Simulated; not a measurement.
# GeNH (triplet): from Hartree-Fock to the top rungs at distance Ge1–N2 = 2.614 Å, cc-pVDZ, part 2 of 2

Gaussian basis; cc-pVDZ, core rule «outside noble gas», up to 15 orbitals frozen.

## 11. CASSCF and NEVPT2, 4 electrons in 4 orbitals

File in.yaml:

```yaml
crystal:
  periodic: [false, false, false]
  atoms:
    - {symbol: Ge, position_ang: [0.000000, -0.155807, 1.924902]}
    - {symbol: N, position_ang: [0.000000, -0.350390, -0.681846]}
    - {symbol: H, position_ang: [0.000000, 0.506196, -1.243057]}
basis:
  gaussian: {orbitals: cc-pVDZ}
magnetization: {spin_polarized: false, initial_magnetization: 2}
correlation: {method: sc_nevpt2, electrons: outside_noble_gas, active_space: {window: {electrons: 4, orbitals: 4}}}
```

Launch:

```
dft run in.yaml --threads 1 --pin off --events-out ev --progress --plain --max-ram 4096MiB --backend cpu
```

Output, shortened:

```text
Functional definition: HF
  name "HF"
  cite "Fock, Z. Phys. 61, 126 (1930) doi:10.1007/BF01340294"
  parent pbe
[...]
509 factors; integrals over basis functions are off by at most 1.1e-3 eV
[...]
mean field -57965.94161196 eV, -2130.2090635129 hartree, gradient 2.1e-6 eV, S^2 2.000000; 18 other end points of the search recorded, 0 dependent functions left out
reference -57965.94161196 eV, -2130.2090635129 hartree; 21, 19 occupied and 25, 27 virtual orbitals, 509 factors
state -57967.32618322 eV, -2130.2599455686 hartree
state -57967.32618322 eV, -2130.2599455686 hartree; corrected -57971.92461389 eV, -2130.4289347787 hartree
Total energy: -57971.92461389 eV, -2130.4289347787 hartree
```

Wall time 9.5 s (1 thread of AMD EPYC 7R13, shared host).

From the report: 20 determinants; active occupations 1.66, 1.03, 0.97, 0.34.

## 12. CASSCF and MRCISD+Q, 10 electrons in 9 orbitals

in.yaml, as its differences from that of step 11:

```diff
@@ -9,2 +9,2 @@
 magnetization: {spin_polarized: false, initial_magnetization: 2}
-correlation: {method: sc_nevpt2, electrons: outside_noble_gas, active_space: {window: {electrons: 4, orbitals: 4}}}
+correlation: {method: fic_mrcisd_q, electrons: outside_noble_gas, active_space: {window: {electrons: 10, orbitals: 9}, shells: [{species: Ge, l: s, shell: 4}, {species: Ge, l: p, shell: 4}, {species: H, l: s, shell: 1}, {species: "N", l: s, shell: 2}, {species: "N", l: p, shell: 2}]}}
```

Same command.

Output, shortened:

```text
Functional definition: HF
  name "HF"
  cite "Fock, Z. Phys. 61, 126 (1930) doi:10.1007/BF01340294"
  parent pbe
[...]
864 factors; integrals over basis functions are off by at most 1.7e-7 eV
[...]
mean field -57965.94167431 eV, -2130.2090658045 hartree, gradient 1.5e-6 eV, S^2 2.000000; 18 other end points of the search recorded, 0 dependent functions left out
reference -57965.94167431 eV, -2130.2090658045 hartree; 21, 19 occupied and 25, 27 virtual orbitals, 864 factors
state -57968.58796609 eV, -2130.3063152337 hartree
contracted CI cycle   1: correlation 0.00000000 eV, 0.0000000000 hartree, residual 1.76e1 eV
contracted CI cycle   2: correlation -3.95737882 eV, -0.1454309892 hartree, residual 3.12e0 eV
contracted CI cycle   3: correlation -4.08264707 eV, -0.1500345124 hartree, residual 6.71e-1 eV
contracted CI cycle   4: correlation -4.08911309 eV, -0.1502721344 hartree, residual 1.67e-1 eV
contracted CI cycle   5: correlation -4.08949002 eV, -0.1502859861 hartree, residual 4.26e-2 eV
contracted CI cycle   6: correlation -4.08951466 eV, -0.1502868918 hartree, residual 9.82e-3 eV
contracted CI cycle   7: correlation -4.08951597 eV, -0.1502869398 hartree, residual 2.39e-3 eV
contracted CI cycle   8: correlation -4.08951604 eV, -0.1502869426 hartree, residual 5.77e-4 eV
state -57968.58796609 eV, -2130.3063152337 hartree; corrected -57972.96700991 eV, -2130.4672421257 hartree
Total energy: -57972.96700991 eV, -2130.4672421257 hartree
Checks for a lower state left out: starts, orbital_swaps
```

Wall time 12 s (1 thread of AMD EPYC 7R13, shared host); peak memory 0.37 GiB.

From the report: 8,036 determinants; active occupations 1.99, 1.98, 1.97, 1.63, 1.07, 0.93, 0.37, 0.05, 0.03.

## 13. CASSCF and MRCISD+Q(relaxed), 10 electrons in 9 orbitals

File in.yaml:

```yaml
crystal:
  periodic: [false, false, false]
  atoms:
    - {symbol: Ge, position_ang: [0.000000, -0.155807, 1.924902]}
    - {symbol: N, position_ang: [0.000000, -0.350390, -0.681846]}
    - {symbol: H, position_ang: [0.000000, 0.506196, -1.243057]}
basis:
  gaussian: {orbitals: cc-pVDZ}
magnetization: {spin_polarized: false, initial_magnetization: 2}
correlation: {method: fic_mrcisd_q_relaxed, electrons: outside_noble_gas, active_space: {window: {electrons: 10, orbitals: 9}, shells: [{species: Ge, l: s, shell: 4}, {species: Ge, l: p, shell: 4}, {species: H, l: s, shell: 1}, {species: "N", l: s, shell: 2}, {species: "N", l: p, shell: 2}]}}
```

The command is unchanged.

Output, shortened:

```text
Functional definition: HF
  name "HF"
  cite "Fock, Z. Phys. 61, 126 (1930) doi:10.1007/BF01340294"
  parent pbe
[...]
864 factors; integrals over basis functions are off by at most 1.7e-7 eV
[...]
mean field -57965.94167431 eV, -2130.2090658045 hartree, gradient 1.5e-6 eV, S^2 2.000000; 18 other end points of the search recorded, 0 dependent functions left out
reference -57965.94167431 eV, -2130.2090658045 hartree; 21, 19 occupied and 25, 27 virtual orbitals, 864 factors
state -57968.58796609 eV, -2130.3063152337 hartree
contracted CI cycle   1: correlation -0.00000000 eV, -0.0000000000 hartree, residual 1.76e1 eV
contracted CI cycle   2: correlation -3.95737882 eV, -0.1454309892 hartree, residual 3.32e0 eV
contracted CI cycle   3: correlation -4.09333123 eV, -0.1504271481 hartree, residual 1.14e0 eV
[...]
contracted CI cycle  10: correlation -4.11548857 eV, -0.1512414153 hartree, residual 2.79e-2 eV
contracted CI cycle  11: correlation -4.11550155 eV, -0.1512418924 hartree, residual 1.87e-2 eV
contracted CI cycle  12: correlation -4.11550864 eV, -0.1512421530 hartree, residual 1.21e-2 eV
contracted CI cycle  13: correlation -4.11551143 eV, -0.1512422553 hartree, residual 8.22e-3 eV
contracted CI cycle  14: correlation -4.11551316 eV, -0.1512423190 hartree, residual 6.25e-3 eV
contracted CI cycle  15: correlation -4.11551411 eV, -0.1512423539 hartree, residual 4.56e-3 eV
contracted CI cycle  16: correlation -4.11551449 eV, -0.1512423681 hartree, residual 2.77e-3 eV
contracted CI cycle  17: correlation -4.11551462 eV, -0.1512423728 hartree, residual 1.59e-3 eV
contracted CI cycle  18: correlation -4.11551467 eV, -0.1512423744 hartree, residual 8.78e-4 eV
state -57968.58796609 eV, -2130.3063152337 hartree; corrected -57972.99833099 eV, -2130.4683931544 hartree
Total energy: -57972.99833099 eV, -2130.4683931544 hartree
Checks for a lower state left out: starts, orbital_swaps
```

Wall time 16 s (1 thread of AMD EPYC 7R13, shared host); peak memory 0.37 GiB.

From the report: 8,036 determinants; active occupations 1.99, 1.98, 1.97, 1.63, 1.07, 0.93, 0.37, 0.05, 0.03.

## 14. CASSCF and NEVPT2, 10 electrons in 9 orbitals

File in.yaml:

```yaml
crystal:
  periodic: [false, false, false]
  atoms:
    - {symbol: Ge, position_ang: [0.000000, -0.155807, 1.924902]}
    - {symbol: N, position_ang: [0.000000, -0.350390, -0.681846]}
    - {symbol: H, position_ang: [0.000000, 0.506196, -1.243057]}
basis:
  gaussian: {orbitals: cc-pVDZ}
magnetization: {spin_polarized: false, initial_magnetization: 2}
correlation: {method: sc_nevpt2, electrons: outside_noble_gas, active_space: {window: {electrons: 10, orbitals: 9}, shells: [{species: Ge, l: s, shell: 4}, {species: Ge, l: p, shell: 4}, {species: H, l: s, shell: 1}, {species: "N", l: s, shell: 2}, {species: "N", l: p, shell: 2}]}}
```

Same command.

Output, shortened:

```text
Functional definition: HF
  name "HF"
  cite "Fock, Z. Phys. 61, 126 (1930) doi:10.1007/BF01340294"
  parent pbe
[...]
864 factors; integrals over basis functions are off by at most 1.7e-7 eV
[...]
mean field -57965.94167431 eV, -2130.2090658045 hartree, gradient 1.5e-6 eV, S^2 2.000000; 18 other end points of the search recorded, 0 dependent functions left out
reference -57965.94167431 eV, -2130.2090658045 hartree; 21, 19 occupied and 25, 27 virtual orbitals, 864 factors
state -57968.58796609 eV, -2130.3063152337 hartree
state -57968.58796609 eV, -2130.3063152337 hartree; corrected -57972.06232985 eV, -2130.4339957468 hartree
Total energy: -57972.06232985 eV, -2130.4339957468 hartree
Checks for a lower state left out: starts, orbital_swaps
```

Run time: 12 s. Hardware: 1 thread of AMD EPYC 7R13, shared host.

From the report: 8,036 determinants; active occupations 1.99, 1.98, 1.97, 1.63, 1.07, 0.93, 0.37, 0.05, 0.03.

## 15. Natural occupations

Natural occupations of the CASSCF valence state about the gap (report; correlated orbitals 1 to 9): 1.987, 1.977, 1.966, 1.631, 1.069, 0.931, 0.366, 0.045, 0.027. The count of effectively unpaired electrons, Σ n²(2 − n)², is 2.72; a single determinant of this spin has 2.

## 16. All levels against the top one

The yardstick is RCCSDTQ, where the cluster series has nearly closed. Rows without a time are mean-field rows or come out of runs for another level: lower rungs of the coupled-cluster runs, CASSCF and MRCISD of the multireference runs, or the Hartree-Fock search.

Differences are taken before rounding.

```
                   method  energy from the lowest ROHF (kJ/mol)  from RCCSDTQ (kJ/mol)           time
                      ROHF                                  0.0                 +678.9               
                     RMP2                               -539.3                 +139.5               
                     UMP2                               -536.2                 +142.7               
                     CISD                               -579.2                  +99.7            8 s
                    RCCSD                               -633.6                  +45.2               
                    UCCSD                               -633.3                  +45.6               
                 RCCSD(T)                               -662.9                  +16.0           29 s
                 UCCSD(T)                               -662.2                  +16.7           37 s
                  BCCD(T)                               -660.5                  +18.4           30 s
                   RCCSDT                               -673.2                   +5.6               
                   UCCSDT                               -673.1                   +5.8               
                RCCSDT(Q)                               -678.7                   +0.2           56 s
                UCCSDT(Q)                               -679.3                   -0.4           71 s
                  RCCSDTQ                               -678.9                      0  2.3 min (GPU)
              CASSCF pair                               -133.6                 +545.3               
              NEVPT2 pair                               -577.3                 +101.6          9.5 s
              MRCISD pair                               -624.8                  +54.0               
            MRCISD+Q pair                               -671.7                   +7.2           10 s
           CASSCF valence                               -255.3                 +423.5               
           NEVPT2 valence                               -590.6                  +88.3           12 s
           MRCISD valence                               -649.9                  +29.0               
         MRCISD+Q valence                               -677.8                   +1.0           12 s
MRCISD+Q(relaxed) valence                               -680.9                   -2.0           16 s
```

Some runs used a GPU and others CPU threads alone; cost is compared among the CPU runs only.

Among the levels timed on like hardware, those that no quicker one beats, quickest first: CISD (8 s, +99.7 kJ/mol); MRCISD+Q pair (10 s, +7.2 kJ/mol); MRCISD+Q valence (12 s, +1.0 kJ/mol); RCCSDT(Q) (56 s, +0.2 kJ/mol).

Left out of the table: UHF (another determinant or state than the rows shown).

## 17. What came out

What follows sums up all 2 parts.

```
                         quantity                                                              value
      RCCSDTQ from the ROHF energy                                                         -7.0360 eV
                RMP2 from RCCSDTQ                                                      +139.5 kJ/mol
                UMP2 from RCCSDTQ                                                      +142.7 kJ/mol
               RCCSD from RCCSDTQ                                                       +45.2 kJ/mol
            RCCSD(T) from RCCSDTQ                                                       +16.0 kJ/mol
            UCCSD(T) from RCCSDTQ                                                       +16.7 kJ/mol
           RCCSDT(Q) from RCCSDTQ                                                        +0.2 kJ/mol
           UCCSDT(Q) from RCCSDTQ                                                        -0.4 kJ/mol
         NEVPT2 pair from RCCSDTQ                                                      +101.6 kJ/mol
       MRCISD+Q pair from RCCSDTQ                                                        +7.2 kJ/mol
      NEVPT2 valence from RCCSDTQ                                                       +88.3 kJ/mol
levels within 1 kcal/mol (43 meV)  RCCSDT(Q), UCCSDT(Q), MRCISD+Q valence, MRCISD+Q(relaxed) valence
                    T1 diagnostic                                                              0.048
   effectively unpaired electrons                                                               2.72
```

What this shows: RCCSD(T) lands +16.0 kJ/mol from the yardstick (2.4 % of the correlation energy). The occupations show static correlation (2.72 effectively unpaired electrons where one determinant has 2). Of the multireference levels listed MRCISD+Q valence comes nearest in total energy (+1.0 kJ/mol), which doesn't show that its space is the better one. Coupled cluster took another determinant than the lowest Hartree-Fock one. These misses are within one basis, not against nature; the frozen cores of restricted and unrestricted runs differ, which can shift their rows.

With open shells the CI space here admits some higher excitations, so it is larger than plain CISD.

RCCSDT(Q) reaches 0.2 kJ/mol from the reference in 56 s; the quickest level in the cost chart, CISD, takes 8 s and misses by 99.7 kJ/mol.
